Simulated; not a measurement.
Program: an electronic-structure code.

Input:

```yaml
crystal:
  lattice:
    - [5.8016, 0.0, 0.0]
    - [-2.9008, 5.024333, 0.0]
    - [0.0, 0.0, 15.24425]
  atoms:
    - { symbol: W, position: [0.0, 0.0, 0.0655985] }
    - { symbol: C, position: [0.32865044, 0.1643327, 0.15384933] }
    - { symbol: W, position: [-0.01236149, -0.00618151, 0.25774597] }
    - { symbol: C, position: [0.31438922, 0.15715188, 0.32853077] }
    - { symbol: W, position: [0.0, 0.5, 0.0655985] }
    - { symbol: C, position: [0.33906297, 0.66953174, 0.14925801] }
    - { symbol: W, position: [0.00595511, 0.5030154, 0.24643229] }
    - { symbol: C, position: [0.32745192, 0.66374006, 0.32347808] }
    - { symbol: W, position: [0.5, 0.0, 0.0655985] }
    - { symbol: C, position: [0.83413776, 0.16537659, 0.15332651] }
    - { symbol: W, position: [0.49812318, 0.00274409, 0.25442878] }
    - { symbol: C, position: [0.81824961, 0.19611939, 0.3373567] }
    - { symbol: W, position: [0.5, 0.5, 0.0655985] }
    - { symbol: C, position: [0.8341223, 0.66878865, 0.15332356] }
    - { symbol: W, position: [0.49811908, 0.49535568, 0.25444362] }
    - { symbol: C, position: [0.81820359, 0.62206848, 0.3373673] }
    - { symbol: C, position: [0.84449046, 0.4222233, 0.39896213] }
    - { symbol: O, position: [0.90611024, 0.45315894, 0.47555797] }
basis:
  ecutwfc: 420.0
kpoints:
  mp_grid: { grid: [5, 5, 1] }
hamiltonian:
  xc: pbe
  pseudopotentials: { kind: paw, paw: { folder: soft_1 } }
scf:
  occupations: { method: fermi_dirac, width: 0.05 }
  lower_state_search: "off"
  max_iter: 5
neb:
  images: 3
  f_tol: 0.05
  max_iterations: 8
  order_check: false
  constraints: [{ sites: [0, 4, 8, 12] }]
  final_atoms:
    - { symbol: W, position: [0.0, 0.0, 0.0655985] }
    - { symbol: C, position: [0.33205053, 0.16602526, 0.16065971] }
    - { symbol: W, position: [-0.00476081, -0.0023804, 0.25778768] }
    - { symbol: C, position: [0.4317946, 0.2158973, 0.37014551] }
    - { symbol: W, position: [0.0, 0.5, 0.0655985] }
    - { symbol: C, position: [0.34644459, 0.6732223, 0.15343345] }
    - { symbol: W, position: [0.00176776, 0.50088388, 0.23556822] }
    - { symbol: C, position: [0.29030465, 0.64515233, 0.3380352] }
    - { symbol: W, position: [0.5, 0.0, 0.0655985] }
    - { symbol: C, position: [0.82755551, 0.15594722, 0.15288002] }
    - { symbol: W, position: [0.50119429, 0.00236367, 0.25700307] }
    - { symbol: C, position: [0.863405, 0.21499083, 0.33918555] }
    - { symbol: W, position: [0.5, 0.5, 0.0655985] }
    - { symbol: C, position: [0.8275555, 0.67160829, 0.15288002] }
    - { symbol: W, position: [0.50119429, 0.49883062, 0.25700307] }
    - { symbol: C, position: [0.863405, 0.64841418, 0.33918555] }
    - { symbol: C, position: [1.006215, 0.5031075, 0.37003942] }
    - { symbol: O, position: [1.37430933, 0.18715466, 0.44439595] }
```

Run as:

```bash
$ dft run input.yaml --threads 4 --pin off --max-ram 10240MiB --backend cpu --events-out ev --progress --plain --runs-dir out
```

**Question.** Does this input run?

**Answer.** The run did not converge.

```
[...]
Error: did not converge after 5 iterations: dr2 = 4.56e-2 (threshold 1.00e-7), under the density mixer `msr1`, which `scf.mixing.algorithm: auto` chose by the deck's other keys (type `scf.mixing.algorithm: msr1` to keep it); raise `scf.max_iter`, which need not help a stalled SCF, or adjust the mixing (`scf.mixing`) or, under a smearing, its width (`scf.occupations.width`, in either direction: another width is another result); this run sums exchange and correlation on more points than the dense …
```

Run time: the PBE path search behind this (18 atoms in its input) lasted 16 s of wall time on 4 threads of Arm Neoverse V1, with a peak memory of 1.3 GiB. The host was shared, so the time is rough. The program was a development build.
